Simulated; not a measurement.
# AlClH4N2: a spread of methods and bases, part 2 of 2

Gaussian basis; the settings change from run to run. The steps go on from the part before.

## 7. MP2/def2-TZVPD

Set apart from the defaults: correlated electrons set to all, the search for lower states set to full.

Contents of in.yaml:

```yaml
crystal:
  periodic: [false, false, false]
  atoms:
    - {symbol: N, position_ang: [-0.490331, 1.487443, -0.172881]}
    - {symbol: Al, position_ang: [-0.217329, -0.236934, -0.376950]}
    - {symbol: N, position_ang: [0.829588, -1.184299, 0.670004]}
    - {symbol: Cl, position_ang: [-1.193692, -1.217166, -1.955114]}
    - {symbol: H, position_ang: [-1.089700, 2.030537, -0.771435]}
    - {symbol: H, position_ang: [-0.082640, 2.067595, 0.540633]}
    - {symbol: H, position_ang: [1.349833, -0.832960, 1.456005]}
    - {symbol: H, position_ang: [0.986471, -2.171416, 0.554037]}
basis:
  gaussian: {orbitals: def2-TZVPD}
hamiltonian: {xc: {name: HF}}
correlation: {method: mp2, electrons: all}
scf: {lower_state_search: full}
```

Command:

```bash
$ dft run in.yaml --threads 4 --pin off --events-out ev --progress --plain --max-ram 10444MiB
```

What it wrote:

```text
Functional definition: HF
  name "HF"
  cite "Fock, Z. Phys. 61, 126 (1930) doi:10.1007/BF01340294"
  parent pbe
  exchange = exact_x
  correlation = 0
1319 factors; integrals over basis functions are off by at most 1.2e-3 eV
mean field evaluation 1: about -22114.9280 eV, gradient 4.8e1 eV
mean field evaluation 2: about -22115.0111 eV, gradient 4.9e1 eV
mean field evaluation 4: about -22119.5846 eV, gradient 2.9e0 eV
mean field evaluation 8: about -22119.6251 eV, gradient 2.3e-1 eV
mean field -22119.62542186 eV, -812.8812410326 hartree, gradient 2.7e-6 eV, S^2 0.000000; 0 other end points of the search recorded, 0 dependent functions left out
reference -22119.62542186 eV, -812.8812410326 hartree; 24, 24 occupied and 175, 175 virtual orbitals, 1319 factors
second order -25.65209241 eV of doubles, -0.00000000 eV of singles
Total energy: -22145.27751427 eV, -813.8239380411 hartree
```

It took 2.2 s on 4 threads of Arm Neoverse V1, shared host; peak memory 0.44 GiB.

## 8. wB97M-V/def2-mTZVPP

in.yaml, as its differences from that of step 7:

```diff
@@ -12,5 +12,4 @@
 basis:
-  gaussian: {orbitals: def2-TZVPD}
-hamiltonian: {xc: {name: HF}}
-correlation: {method: mp2, electrons: all}
-scf: {lower_state_search: full}
+  gaussian: {orbitals: def2-mTZVPP}
+hamiltonian: {xc: {name: wB97M-V}}
+output: {forces: true}
```

Same command.

What it wrote:

```text
Functional definition: wB97M-V
  name "wB97M-V"
  cite "Mardirossian & Head-Gordon, J. Chem. Phys. 144, 214110 (2016) doi:10.1063/1.4952647"
  cite "Becke, J. Chem. Phys. 107, 8554 (1997) doi:10.1063/1.475007"
  cite "Vydrov & Van Voorhis, J. Chem. Phys. 133, 244103 (2010) doi:10.1063/1.3521275"
  # Of w^i u^j: cxij and so on, Table III.
  parameter omega = 0.3/bohr
  parameter cx = 0.15
  parameter cx01 = 1.007
  parameter cx10 = 0.259
  parameter css00 = 0.443
  parameter css04 = -1.437
  parameter css10 = -4.535
  parameter css20 = -3.390
  parameter css43 = 4.278
  parameter cos00 = 1.000
  parameter cos10 = 1.358
  parameter cos20 = 2.924
  parameter cos21 = -8.812
  parameter cos60 = -1.390
  parameter cos61 = 9.142
  parameter b = 6.0
  parameter c = 0.01
  gx(w, u) = 1 - cx + cx01*u + cx10*w
  gss(w, u) = css00 + css04*u^4 + css10*w + css20*w^2 + css43*w^4*u^3
  gos(w, u) = cos00 + cos10*w + (cos20 + cos21*u)*w^2 + (cos60 + cos61*u)*w^6
  exchange = spin_sum(e_x_unif_sr(omega)*gx(b97_w, b97_u_x)) + cx*exact_x_sr(omega) + exact_x_lr(omega)
  correlation = spin_sum(e_c_pw_mod_same_spin*gss(b97_w, b97_u_same))
      + integral(e_c_pw_mod_opposite_spin*gos(b97_w_opposite, b97_u_opposite)) + vv10(b, c)
1033 factors; their error is unknown
267 factors; integrals over basis functions are off by at most 1.0e-5 eV
mean field evaluation 1: about -22160.4903 eV, gradient 6.6e1 eV
mean field evaluation 2: about -22160.6933 eV, gradient 6.4e1 eV
mean field evaluation 4: about -22168.3481 eV, gradient 1.3e0 eV
mean field evaluation 8: about -22168.4060 eV, gradient 1.3e-1 eV
mean field evaluation 16: about -22168.4060 eV, gradient 4.6e-5 eV
mean field -22168.40600933 eV, -814.6738945575 hartree, gradient 4.6e-5 eV, S^2 0.000000; 0 other end points of the search recorded, 0 dependent functions left out
the calculation of the forces begins
reference -22168.40605098 eV, -814.6738960881 hartree; 24, 24 occupied and 93, 93 virtual orbitals, 1033 factors
Total energy: -22168.40605098 eV, -814.6738960881 hartree
Atom 0 at    -0.490331     1.487443    -0.172881 Å, force    -0.019988     0.081273     0.000376 eV/Å
Atom 1 at    -0.217329    -0.236934    -0.376950 Å, force     0.003991     0.004052     0.006589 eV/Å
Atom 2 at     0.829588    -1.184299     0.670004 Å, force     0.046995    -0.054253     0.043199 eV/Å
Atom 3 at    -1.193692    -1.217166    -1.955114 Å, force    -0.077359    -0.077639    -0.124955 eV/Å
Atom 4 at    -1.089700     2.030537    -0.771435 Å, force    -0.024923     0.055169    -0.014603 eV/Å
Atom 5 at    -0.082640     2.067595     0.540633 Å, force     0.006154     0.053035     0.025249 eV/Å
Atom 6 at     1.349833    -0.832960     1.456005 Å, force     0.037116    -0.009467     0.044902 eV/Å
Atom 7 at     0.986471    -2.171416     0.554037 Å, force     0.028014    -0.052169     0.019244 eV/Å
Dipole moment:     0.249568     0.250571     0.403446 e Å
```

Wall time 4.7 s (4 threads of Arm Neoverse V1, shared host); peak memory 0.33 GiB.

Largest force 0.166 eV/Å, dipole 2.58 D.

## 9. wB97M-V/cc-pVTZ

in.yaml, as its differences from that of step 8:

```diff
@@ -12,4 +12,3 @@
 basis:
-  gaussian: {orbitals: def2-mTZVPP}
+  gaussian: {orbitals: cc-pVTZ}
 hamiltonian: {xc: {name: wB97M-V}}
-output: {forces: true}
```

The command is unchanged.

What it wrote:

```text
Functional definition: wB97M-V
  name "wB97M-V"
  cite "Mardirossian & Head-Gordon, J. Chem. Phys. 144, 214110 (2016) doi:10.1063/1.4952647"
  cite "Becke, J. Chem. Phys. 107, 8554 (1997) doi:10.1063/1.475007"
  cite "Vydrov & Van Voorhis, J. Chem. Phys. 133, 244103 (2010) doi:10.1063/1.3521275"
  # Of w^i u^j: cxij and so on, Table III.
  parameter omega = 0.3/bohr
  parameter cx = 0.15
  parameter cx01 = 1.007
  parameter cx10 = 0.259
  parameter css00 = 0.443
  parameter css04 = -1.437
  parameter css10 = -4.535
  parameter css20 = -3.390
  parameter css43 = 4.278
  parameter cos00 = 1.000
  parameter cos10 = 1.358
  parameter cos20 = 2.924
  parameter cos21 = -8.812
  parameter cos60 = -1.390
  parameter cos61 = 9.142
  parameter b = 6.0
  parameter c = 0.01
  gx(w, u) = 1 - cx + cx01*u + cx10*w
  gss(w, u) = css00 + css04*u^4 + css10*w + css20*w^2 + css43*w^4*u^3
  gos(w, u) = cos00 + cos10*w + (cos20 + cos21*u)*w^2 + (cos60 + cos61*u)*w^6
  exchange = spin_sum(e_x_unif_sr(omega)*gx(b97_w, b97_u_x)) + cx*exact_x_sr(omega) + exact_x_lr(omega)
  correlation = spin_sum(e_c_pw_mod_same_spin*gss(b97_w, b97_u_same))
      + integral(e_c_pw_mod_opposite_spin*gos(b97_w_opposite, b97_u_opposite)) + vv10(b, c)
1139 factors; their error is unknown
240 factors; integrals over basis functions are off by at most 4.1e-5 eV
mean field evaluation 1: about -22159.9856 eV, gradient 7.0e1 eV
mean field evaluation 2: about -22160.2004 eV, gradient 6.8e1 eV
mean field evaluation 4: about -22168.8546 eV, gradient 1.3e0 eV
mean field evaluation 8: about -22168.9026 eV, gradient 2.3e-1 eV
mean field evaluation 16: about -22168.9027 eV, gradient 5.2e-5 eV
mean field -22168.90267540 eV, -814.6921466989 hartree, gradient 5.2e-5 eV, S^2 0.000000; 0 other end points of the search recorded, 0 dependent functions left out
reference -22168.90272500 eV, -814.6921485217 hartree; 24, 24 occupied and 160, 160 virtual orbitals, 1139 factors
Total energy: -22168.90272500 eV, -814.6921485217 hartree
```

It took 5.5 s on 4 threads of Arm Neoverse V1, shared host; peak memory 0.42 GiB.

## 10. B3LYP/cc-pVTZ

Set apart from the defaults: charge -1, multiplicity 2, restricted open-shell orbitals, density fitting with cc-pVTZ-jkfit, D4 dispersion.

in.yaml, as its differences from that of step 9:

```diff
@@ -12,3 +12,6 @@
 basis:
-  gaussian: {orbitals: cc-pVTZ}
-hamiltonian: {xc: {name: wB97M-V}}
+  gaussian: {orbitals: cc-pVTZ, fitting: {mean_field: cc-pVTZ-jkfit}}
+total_charge: -1
+magnetization: {spin_polarized: false, initial_magnetization: 1}
+hamiltonian: {xc: {name: B3LYP}, dispersion: d4}
+output: {forces: true}
```

Launched as before.

What it wrote:

```text
Functional definition: B3LYP
  name "B3LYP"
  cite "Stephens, Devlin, Chabalowski & Frisch, J. Phys. Chem. 98, 11623 (1994) doi:10.1021/j100096a001"
  cite "Becke, Phys. Rev. A 38, 3098 (1988) doi:10.1103/PhysRevA.38.3098"
  cite "Lee, Yang & Parr, Phys. Rev. B 37, 785 (1988) doi:10.1103/PhysRevB.37.785"
  cite "Vosko, Wilk & Nusair, Can. J. Phys. 58, 1200 (1980) doi:10.1139/p80-159"
  parameter a0 = 0.2
  parameter ax = 0.72
  parameter ac = 0.81
  exchange = (1 - a0 - ax)*slater_x + ax*b88_x + a0*exact_x
  correlation = (1 - ac)*vwn_rpa_c + ac*lyp_c
520 factors; integrals over basis functions are off by at most 6.9e-1 eV
mean field evaluation 1: about -22161.8275 eV, gradient 6.8e1 eV
mean field evaluation 2: about -22161.8240 eV, gradient 6.8e1 eV
mean field evaluation 4: about -22170.5495 eV, gradient 8.3e0 eV
mean field evaluation 8: about -22170.7893 eV, gradient 1.5e-1 eV
mean field evaluation 16: about -22170.7894 eV, gradient 4.0e-5 eV
mean field evaluation 32: about -22161.4525 eV, gradient 4.7e1 eV
mean field -22170.78939947 eV, -814.7614825295 hartree, gradient 4.0e-5 eV, S^2 0.750000; 4 other end points of the search recorded, 0 dependent functions left out
the calculation of the forces begins
reference -22170.78966380 eV, -814.7614922437 hartree; 25, 24 occupied and 159, 160 virtual orbitals, 520 factors
Total energy: -22171.07232002 eV, -814.7718796683 hartree
Atom 0 at    -0.490331     1.487443    -0.172881 Å, force    -0.194786     0.545416    -0.075369 eV/Å
Atom 1 at    -0.217329    -0.236934    -0.376950 Å, force     0.369925     0.371253     0.597482 eV/Å
Atom 2 at     0.829588    -1.184299     0.670004 Å, force     0.294726    -0.445086     0.237088 eV/Å
Atom 3 at    -1.193692    -1.217166    -1.955114 Å, force    -0.774205    -0.777214    -1.251215 eV/Å
Atom 4 at    -1.089700     2.030537    -0.771435 Å, force    -0.272311     0.303820    -0.253634 eV/Å
Atom 5 at    -0.082640     2.067595     0.540633 Å, force     0.218271     0.266543     0.367907 eV/Å
Atom 6 at     1.349833    -0.832960     1.456005 Å, force     0.249434     0.203062     0.388051 eV/Å
Atom 7 at     0.986471    -2.171416     0.554037 Å, force     0.108947    -0.467794    -0.010310 eV/Å
Dipole moment:    -0.082741    -0.083020    -0.133587 e Å
```

It took 7 s on 4 threads of Arm Neoverse V1, shared host; peak memory 0.44 GiB.

Largest force 1.664 eV/Å.

## 11. The runs in one table

| level | charge | multiplicity | geometry | functions | energy (eV) | time |
| --- | --- | --- | --- | --- | --- | --- |
| rPW86-PBE/x2c-TZVPPall | 0 | 1 | relaxed | 202 | -22247.764 | 3.6 s |
| SVWN5/cc-pVTZ | 0 | 1 | relaxed | 184 | -22077.391 | 6.5 s |
| RPBE/def2-mTZVPP | 0 | 1 | relaxed | 117 | -22168.470 | 0.95 s |
| SVWN5/6-31G | 1 | 2 | relaxed | 52 | -22062.864 | 1.8 s |
| revPBE0/STO-3G | 0 | 3 | relaxed, point charge | 32 | -21903.021 | 1.4 s |
| MP2/def2-TZVPD | 0 | 1 | relaxed | 199 | -22145.278 | 2.2 s |
| wB97M-V/def2-mTZVPP | 0 | 1 | relaxed | 117 | -22168.406 | 4.7 s |
| wB97M-V/cc-pVTZ | 0 | 1 | relaxed | 184 | -22168.903 | 5.5 s |
| B3LYP/cc-pVTZ | -1 | 2 | relaxed | 184 | -22171.072 | 7 s |

## 12. What came out

What follows sums up all 2 parts.

```
                                         quantity                     value
                                             runs                         9
                                         quickest  RPBE/def2-mTZVPP, 0.95 s
                                          slowest        B3LYP/cc-pVTZ, 7 s
spread of total energies, same state and geometry                  170.4 eV
                  dipole, same state and geometry            2.41 to 2.63 D
```

What this shows: B3LYP/cc-pVTZ took 7 times as long as RPBE/def2-mTZVPP. The jobs differ in tasks and options as well as level. The totals spread over 170 eV; they can't be compared across methods or bases. Some of these runs are scalar-relativistic and others not, which shifts the totals of all-electron atoms past neon by eV; core potentials, where a basis has them, take the core out of the total altogether. At the PBE0-D4/def2-TZVP geometry and in the same state, runs without warnings or point charges leave forces up to 0.58 eV/Å (RPBE/def2-mTZVPP). At that geometry and state the dipole changes by 9 % between the lowest and highest value.
